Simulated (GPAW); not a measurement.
# HfB (Fm-3m) in GPAW: settings compared

Aim: see how the results for HfB move with the level of theory and the settings. Levels: BLYP+D3(BJ), BLYP+D4, LDA. Tasks: relaxation of cell and atoms.

Program: GPAW 26.7.0. These are calculated values, not measurements. Logs are shortened: lines on timing, memory, paths and dates and some standing lists are left out, and cuts for length are marked. The log counts tension as positive stress, the text compression.

## 1. The structure

Symmetry: Fm-3m, No. 225, cubic system. Conventional cell: a = 4.620 Å, b = 4.620 Å, c = 4.620 Å, α = 90.00°, β = 90.00°, γ = 90.00°. Around Hf (site symmetry m-3m) lie 6 B at 2.31 Å. Around B (site symmetry m-3m) lie 6 Hf at 2.31 Å.

## 2. Relaxation of cell and atoms, BLYP+D3(BJ)

File run.py:

```python
from ase.calculators.mixing import SumCalculator
from ase.filters import FrechetCellFilter
from ase.io import read, write
from ase.optimize import BFGS
from dftd3.ase import DFTD3
from gpaw import GPAW, PW, setup_paths

setup_paths.insert(0, '.')

atoms = read('POSCAR')

calc = GPAW(mode=PW(800),
            xc='BLYP',
            kpts={'size': (10, 10, 10), 'gamma': True},
            occupations={'name': 'fermi-dirac', 'width': 0.05},
            nbands=17,
            convergence={'density': 1e-05, 'forces': 0.0001},
            eigensolver='davidson',
            maxiter=150,
            txt='gpaw.txt')
atoms.calc = SumCalculator([calc, DFTD3(method='blyp', damping='d3bj')])
opt = BFGS(FrechetCellFilter(atoms), trajectory='relax.traj', logfile='-')
done = opt.run(fmax=0.02, steps=60)
calc.write('gs.gpw')
write('result.traj', atoms)
print('Converged:', done)
print('Cell:', atoms.cell.cellpar().round(4))
print('Volume:', round(atoms.get_volume(), 4))
print(atoms.get_scaled_positions().round(5))
```

File POSCAR:

```
HfB
1.0
    0.0000000000      2.3100000000      2.3100000000
    2.3100000000      0.0000000000      2.3100000000
    2.3100000000      2.3100000000      0.0000000000
Hf B
1 1
Direct
    0.5000000000      0.5000000000      0.5000000000
    0.0000000000      0.0000000000      0.0000000000
```

Potentials or basis: PAW data sets generated in the run's folder for this functional, pw.

Command:

```bash
> gpaw-setup -f BLYP B Hf
> OMP_NUM_THREADS=1 python run.py
```

gpaw.txt:

```text
__  _  _
 | _ |_)|_||  |
 |__||  | ||/\| - 26.7.0

Input parameters:
  mode=PW(ecut=800.0),
  convergence={'density': 1e-05, 'forces': 0.0001},
  eigensolver=Davidson(niter=2),
  kpts=MonkhorstPack(size=(10, 10, 10), gamma=True),
  maxiter=150,
  nbands=17,
  occupations=Occupations(name='fermi-dirac', width=0.05),
  xc=XC(name='BLYP')

Diagonalizing LCAO Hamiltonian
Converting LCAO to pw mode

               Hf

       B

Atoms  # Å, Bohr magnetons
|   | symbol |        x |        y |        z |    initial magnetic moments |
|---|--------|----------|----------|----------|-----------------------------|
| 0 |     Hf | 2.310000 | 2.310000 | 2.310000 | ( 0.0000,  0.0000,  0.0000) |
| 1 |      B | 0.000000 | 0.000000 | 0.000000 | ( 0.0000,  0.0000,  0.0000) |

Unit cell  # Å
| periodic |        x |        y |        z |  lengths |    angles |
|----------|----------|----------|----------|----------|-----------|
|      yes | 0.000000 | 2.310000 | 2.310000 | 3.266833 | 60.000000 |
|      yes | 2.310000 | 0.000000 | 2.310000 | 3.266833 | 60.000000 |
|      yes | 2.310000 | 2.310000 | 0.000000 | 3.266833 | 60.000000 |

Number of symmetries: 48
Symmetry operations  # r_c * U_cc + t_c -> r_c
|    | kind |            matrix            |
|----|------|------------------------------|
|  0 |  σ   |  1, 0, 0,  1, 0,-1,  1,-1, 0 |
|  1 |  C2  |  1, 0, 0,  1,-1, 0,  1, 0,-1 |
|  2 |  E   |  1, 0, 0,  0, 1, 0,  0, 0, 1 |
|  3 |  σ   |  1, 0, 0,  0, 0, 1,  0, 1, 0 |
|  4 |  C4  |  1, 0,-1,  1, 0, 0,  1,-1, 0 |
|  5 |  S6  |  1, 0,-1,  1,-1, 0,  1, 0, 0 |
|  6 |  σ   |  1, 0,-1,  0, 1,-1,  0, 0,-1 |
|  7 |  C3  |  1, 0,-1,  0, 0,-1,  0, 1,-1 |
|  8 |  S6  |  1,-1, 0,  1, 0, 0,  1, 0,-1 |
|  9 |  C4  |  1,-1, 0,  1, 0,-1,  1, 0, 0 |
| 10 |  C3  |  1,-1, 0,  0,-1, 1,  0,-1, 0 |
| 11 |  σ   |  1,-1, 0,  0,-1, 0,  0,-1, 1 |
| 12 |  σ   |  0, 1, 0,  1, 0, 0,  0, 0, 1 |
| 13 |  C4  |  0, 1, 0,  0, 1,-1, -1, 1, 0 |
| 14 |  C3  |  0, 1, 0,  0, 0, 1,  1, 0, 0 |
| 15 |  S6  |  0, 1, 0, -1, 1, 0,  0, 1,-1 |
| 16 |  C2  |  0, 1,-1,  1, 0,-1,  0, 0,-1 |
| 17 |  σ   |  0, 1,-1,  0, 1, 0, -1, 1, 0 |
| 18 |  S4  |  0, 1,-1,  0, 0,-1,  1, 0,-1 |
| 19 |  C4  |  0, 1,-1, -1, 1, 0,  0, 1, 0 |
| 20 |  C3  |  0, 0, 1,  1, 0, 0,  0, 1, 0 |
| 21 |  σ   |  0, 0, 1,  0, 1, 0,  1, 0, 0 |
[... 149 lines left out ...]
xc functional:
  name: BLYP with 2 nearest neighbor stencil

convergence criteria:
- Maximum integral of absolute [dens]ity change: 1e-05 electrons / valence electron
- Maximum change in the atomic [forces] across last 2 cycles: 0.0001 eV/Ang OR
Maximum error relative to the maximum force is below inf
- Maximum [total energy] change in last 3 cyles: 0.0005 eV / valence electron
- Maximum integral of absolute [eigenst]ate change: 4e-08 eV^2 / valence electron
maximum number of iterations: 150

SCF iterations
|iter     | |      energy | eigst |  dens |force |
|---------|-|-------------|-------|-------|------|
|iter:   1| |  -13.531661 | -0.29 |       |      |
|iter:   2| |  -13.287495 | -2.06 | -0.93 |      |
|iter:   3| |  -12.511647 | -1.54 | -0.98 |      |
|iter:   4| |  -12.527046 | -3.17 | -1.79 |      |
|iter:   5| |  -12.533735 | -3.55 | -2.07 |      |
|iter:   6| |  -12.533743c| -5.11 | -3.24 |      |
|iter:   7| |  -12.533750c| -5.99 | -3.56 |      |
|iter:   8| |  -12.533750c| -7.61c| -4.38 |      |
|iter:   9| |  -12.533750c| -9.22c| -5.34c|      |
|iter:  10| |  -12.533750c|-10.40c| -5.99c|-29.47c|

Converged in 10 steps
Energy contributions relative to reference atoms: (reference = -410581.684097)

Energy contributions:
  Kinetic:          41.914899
  Coulomb:         -36.850941
  Zero:             -0.488571
  External:          0.000000
  Xc:              -17.103230
  Entropy:          -0.011814
  Spinorbit:         0.000000
  ----------------------------
  Free energy:     -12.539657
  Extrapolated:    -12.533750
[... 23 lines left out ...]
No gap
No difference between direct/indirect transitions

Stress tensor  # eV/Ang^3
|         x |         y |         z |
|-----------|-----------|-----------|
| -0.236128 |  0.000000 | -0.000000 |
|  0.000000 | -0.236128 | -0.000000 |
| -0.000000 | -0.000000 | -0.236128 |

Forces  # eV/Ang
|       x |        y |        z |
|---------|----------|----------|
| 0.00000 | -0.00000 | -0.00000 |  # Hf   0
| 0.00000 |  0.00000 | -0.00000 |  # B    1

Interpolating wave functions to new cell

               Hf

       B

Atoms  # Å, Bohr magnetons
|   | symbol |         x |        y |         z |    initial magnetic moments |
|---|--------|-----------|----------|-----------|-----------------------------|
| 0 |     Hf |  2.341673 | 2.341673 |  2.341673 | ( 0.0000,  0.0000,  0.0000) |
| 1 |      B | -0.000000 | 0.000000 | -0.000000 | ( 0.0000,  0.0000,  0.0000) |

Unit cell  # Å
| periodic |        x |        y |        z |  lengths |    angles |
|----------|----------|----------|----------|----------|-----------|
|      yes | 0.000000 | 2.341673 | 2.341673 | 3.311626 | 60.000000 |
|      yes | 2.341673 | 0.000000 | 2.341673 | 3.311626 | 60.000000 |
|      yes | 2.341673 | 2.341673 | 0.000000 | 3.311626 | 60.000000 |

Number of symmetries: 48
Symmetry operations  # r_c * U_cc + t_c -> r_c
|    | kind |            matrix            |
|----|------|------------------------------|
|  0 |  σ   |  1, 0, 0,  1, 0,-1,  1,-1, 0 |
|  1 |  C2  |  1, 0, 0,  1,-1, 0,  1, 0,-1 |
|  2 |  E   |  1, 0, 0,  0, 1, 0,  0, 0, 1 |
|  3 |  σ   |  1, 0, 0,  0, 0, 1,  0, 1, 0 |
|  4 |  C4  |  1, 0,-1,  1, 0, 0,  1,-1, 0 |
|  5 |  S6  |  1, 0,-1,  1,-1, 0,  1, 0, 0 |
|  6 |  σ   |  1, 0,-1,  0, 1,-1,  0, 0,-1 |
|  7 |  C3  |  1, 0,-1,  0, 0,-1,  0, 1,-1 |
|  8 |  S6  |  1,-1, 0,  1, 0, 0,  1, 0,-1 |
|  9 |  C4  |  1,-1, 0,  1, 0,-1,  1, 0, 0 |
| 10 |  C3  |  1,-1, 0,  0,-1, 1,  0,-1, 0 |
| 11 |  σ   |  1,-1, 0,  0,-1, 0,  0,-1, 1 |
| 12 |  σ   |  0, 1, 0,  1, 0, 0,  0, 0, 1 |
| 13 |  C4  |  0, 1, 0,  0, 1,-1, -1, 1, 0 |
| 14 |  C3  |  0, 1, 0,  0, 0, 1,  1, 0, 0 |
| 15 |  S6  |  0, 1, 0, -1, 1, 0,  0, 1,-1 |
| 16 |  C2  |  0, 1,-1,  1, 0,-1,  0, 0,-1 |
| 17 |  σ   |  0, 1,-1,  0, 1, 0, -1, 1, 0 |
| 18 |  S4  |  0, 1,-1,  0, 0,-1,  1, 0,-1 |
| 19 |  C4  |  0, 1,-1, -1, 1, 0,  0, 1, 0 |
| 20 |  C3  |  0, 0, 1,  1, 0, 0,  0, 1, 0 |
| 21 |  σ   |  0, 0, 1,  0, 1, 0,  1, 0, 0 |
[... 211 lines left out ...]
No gap
No difference between direct/indirect transitions

Stress tensor  # eV/Ang^3
|         x |         y |         z |
|-----------|-----------|-----------|
| -0.165976 |  0.000000 |  0.000000 |
|  0.000000 | -0.165976 |  0.000000 |
|  0.000000 |  0.000000 | -0.165976 |

Forces  # eV/Ang
|        x |        y |        z |
|----------|----------|----------|
|  0.00000 | -0.00000 |  0.00000 |  # Hf   0
| -0.00000 | -0.00000 | -0.00000 |  # B    1

Interpolating wave functions to new cell

               Hf

       B

Atoms  # Å, Bohr magnetons
|   | symbol |         x |         y |         z |    initial magnetic moments |
|---|--------|-----------|-----------|-----------|-----------------------------|
| 0 |     Hf |  2.392738 |  2.392738 |  2.392738 | ( 0.0000,  0.0000,  0.0000) |
| 1 |      B | -0.000000 | -0.000000 | -0.000000 | ( 0.0000,  0.0000,  0.0000) |

Unit cell  # Å
| periodic |         x |         y |         z |  lengths |    angles |
|----------|-----------|-----------|-----------|----------|-----------|
|      yes | -0.000000 |  2.392738 |  2.392738 | 3.383842 | 60.000000 |
|      yes |  2.392738 | -0.000000 |  2.392738 | 3.383842 | 60.000000 |
|      yes |  2.392738 |  2.392738 | -0.000000 | 3.383842 | 60.000000 |

Number of symmetries: 48
Symmetry operations  # r_c * U_cc + t_c -> r_c
|    | kind |            matrix            |
|----|------|------------------------------|
|  0 |  σ   |  1, 0, 0,  1, 0,-1,  1,-1, 0 |
|  1 |  C2  |  1, 0, 0,  1,-1, 0,  1, 0,-1 |
|  2 |  E   |  1, 0, 0,  0, 1, 0,  0, 0, 1 |
|  3 |  σ   |  1, 0, 0,  0, 0, 1,  0, 1, 0 |
|  4 |  C4  |  1, 0,-1,  1, 0, 0,  1,-1, 0 |
|  5 |  S6  |  1, 0,-1,  1,-1, 0,  1, 0, 0 |
|  6 |  σ   |  1, 0,-1,  0, 1,-1,  0, 0,-1 |
|  7 |  C3  |  1, 0,-1,  0, 0,-1,  0, 1,-1 |
|  8 |  S6  |  1,-1, 0,  1, 0, 0,  1, 0,-1 |
|  9 |  C4  |  1,-1, 0,  1, 0,-1,  1, 0, 0 |
| 10 |  C3  |  1,-1, 0,  0,-1, 1,  0,-1, 0 |
| 11 |  σ   |  1,-1, 0,  0,-1, 0,  0,-1, 1 |
| 12 |  σ   |  0, 1, 0,  1, 0, 0,  0, 0, 1 |
| 13 |  C4  |  0, 1, 0,  0, 1,-1, -1, 1, 0 |
| 14 |  C3  |  0, 1, 0,  0, 0, 1,  1, 0, 0 |
| 15 |  S6  |  0, 1, 0, -1, 1, 0,  0, 1,-1 |
| 16 |  C2  |  0, 1,-1,  1, 0,-1,  0, 0,-1 |
| 17 |  σ   |  0, 1,-1,  0, 1, 0, -1, 1, 0 |
| 18 |  S4  |  0, 1,-1,  0, 0,-1,  1, 0,-1 |
| 19 |  C4  |  0, 1,-1, -1, 1, 0,  0, 1, 0 |
| 20 |  C3  |  0, 0, 1,  1, 0, 0,  0, 1, 0 |
| 21 |  σ   |  0, 0, 1,  0, 1, 0,  1, 0, 0 |
[... 211 lines left out ...]
No gap
No difference between direct/indirect transitions

Stress tensor  # eV/Ang^3
|         x |         y |         z |
|-----------|-----------|-----------|
| -0.073490 | -0.000000 | -0.000000 |
| -0.000000 | -0.073490 | -0.000000 |
| -0.000000 | -0.000000 | -0.073490 |

Forces  # eV/Ang
|        x |       y |        z |
|----------|---------|----------|
| -0.00000 | 0.00000 |  0.00000 |  # Hf   0
|  0.00000 | 0.00000 | -0.00000 |  # B    1

Interpolating wave functions to new cell

               Hf

       B

Atoms  # Å, Bohr magnetons
|   | symbol |         x |         y |         z |    initial magnetic moments |
|---|--------|-----------|-----------|-----------|-----------------------------|
| 0 |     Hf |  2.397997 |  2.397997 |  2.397997 | ( 0.0000,  0.0000,  0.0000) |
| 1 |      B | -0.000000 | -0.000000 | -0.000000 | ( 0.0000,  0.0000,  0.0000) |

Unit cell  # Å
| periodic |         x |        y |        z |  lengths |    angles |
|----------|-----------|----------|----------|----------|-----------|
|      yes | -0.000000 | 2.397997 | 2.397997 | 3.391280 | 60.000000 |
|      yes |  2.397997 | 0.000000 | 2.397997 | 3.391280 | 60.000000 |
|      yes |  2.397997 | 2.397997 | 0.000000 | 3.391280 | 60.000000 |

Number of symmetries: 48
Symmetry operations  # r_c * U_cc + t_c -> r_c
|    | kind |            matrix            |
|----|------|------------------------------|
|  0 |  σ   |  1, 0, 0,  1, 0,-1,  1,-1, 0 |
|  1 |  C2  |  1, 0, 0,  1,-1, 0,  1, 0,-1 |
|  2 |  E   |  1, 0, 0,  0, 1, 0,  0, 0, 1 |
|  3 |  σ   |  1, 0, 0,  0, 0, 1,  0, 1, 0 |
|  4 |  C4  |  1, 0,-1,  1, 0, 0,  1,-1, 0 |
|  5 |  S6  |  1, 0,-1,  1,-1, 0,  1, 0, 0 |
|  6 |  σ   |  1, 0,-1,  0, 1,-1,  0, 0,-1 |
|  7 |  C3  |  1, 0,-1,  0, 0,-1,  0, 1,-1 |
|  8 |  S6  |  1,-1, 0,  1, 0, 0,  1, 0,-1 |
|  9 |  C4  |  1,-1, 0,  1, 0,-1,  1, 0, 0 |
| 10 |  C3  |  1,-1, 0,  0,-1, 1,  0,-1, 0 |
| 11 |  σ   |  1,-1, 0,  0,-1, 0,  0,-1, 1 |
| 12 |  σ   |  0, 1, 0,  1, 0, 0,  0, 0, 1 |
| 13 |  C4  |  0, 1, 0,  0, 1,-1, -1, 1, 0 |
| 14 |  C3  |  0, 1, 0,  0, 0, 1,  1, 0, 0 |
| 15 |  S6  |  0, 1, 0, -1, 1, 0,  0, 1,-1 |
| 16 |  C2  |  0, 1,-1,  1, 0,-1,  0, 0,-1 |
| 17 |  σ   |  0, 1,-1,  0, 1, 0, -1, 1, 0 |
| 18 |  S4  |  0, 1,-1,  0, 0,-1,  1, 0,-1 |
| 19 |  C4  |  0, 1,-1, -1, 1, 0,  0, 1, 0 |
| 20 |  C3  |  0, 0, 1,  1, 0, 0,  0, 1, 0 |
| 21 |  σ   |  0, 0, 1,  0, 1, 0,  1, 0, 0 |
[... 209 lines left out ...]
No gap
No difference between direct/indirect transitions

Stress tensor  # eV/Ang^3
|         x |         y |         z |
|-----------|-----------|-----------|
| -0.065217 | -0.000000 |  0.000000 |
| -0.000000 | -0.065217 | -0.000000 |
|  0.000000 | -0.000000 | -0.065217 |

Forces  # eV/Ang
|        x |       y |        z |
|----------|---------|----------|
|  0.00000 | 0.00000 | -0.00000 |  # Hf   0
| -0.00000 | 0.00000 |  0.00000 |  # B    1

# Writing to gs.gpw (mode='')
```

Wall time 72 s (1 thread of Arm Neoverse V2, shared host); peak memory 0.23 GiB.

Results:

- Free energy: -14.6498 eV
- Relaxed volume: 13.79 Å³/atom
- Relaxed cell: a = 3.391 Å, b = 3.391 Å, c = 3.391 Å, α = 60.00°, β = 60.00°, γ = 60.00°
- Space group after relaxing (to 0.05 Å): Fm-3m (No. 225)
- Energy gained by relaxing: 104.5 meV/atom
- Ionic steps: 4
- Pressure after relaxing: 0.1 GPa
- Band gap on the k mesh: none (metal or under the smearing width)
- Dispersion energy per atom: -0.844 eV

Step by step:
```csv
step,energy change (eV),largest force (eV/Å),pressure (GPa),volume (Å³)
1,0.0000,0.0000,24.78,24.65
2,-0.1256,0.0000,14.58,25.68
3,-0.2081,0.0000,1.26,27.40
4,-0.2090,0.0000,0.08,27.58
```

Final structure:
```yaml
crystal:
  lattice:
    - [0.00000, 2.39800, 2.39800]
    - [2.39800, 0.00000, 2.39800]
    - [2.39800, 2.39800, 0.00000]
  atoms:
    - { symbol: Hf, position: [0.50000, 0.50000, 0.50000] }
    - { symbol: B, position: [0.00000, 0.00000, 0.00000] }
```

Caveat: the real-space grid changes only in steps as the cell moves; pairwise dispersion overbinds metals, which lowers pressure and volume. Spin-orbit coupling is left out, which matters for the levels of Hf.

(Part 1 of 3 ends here.)
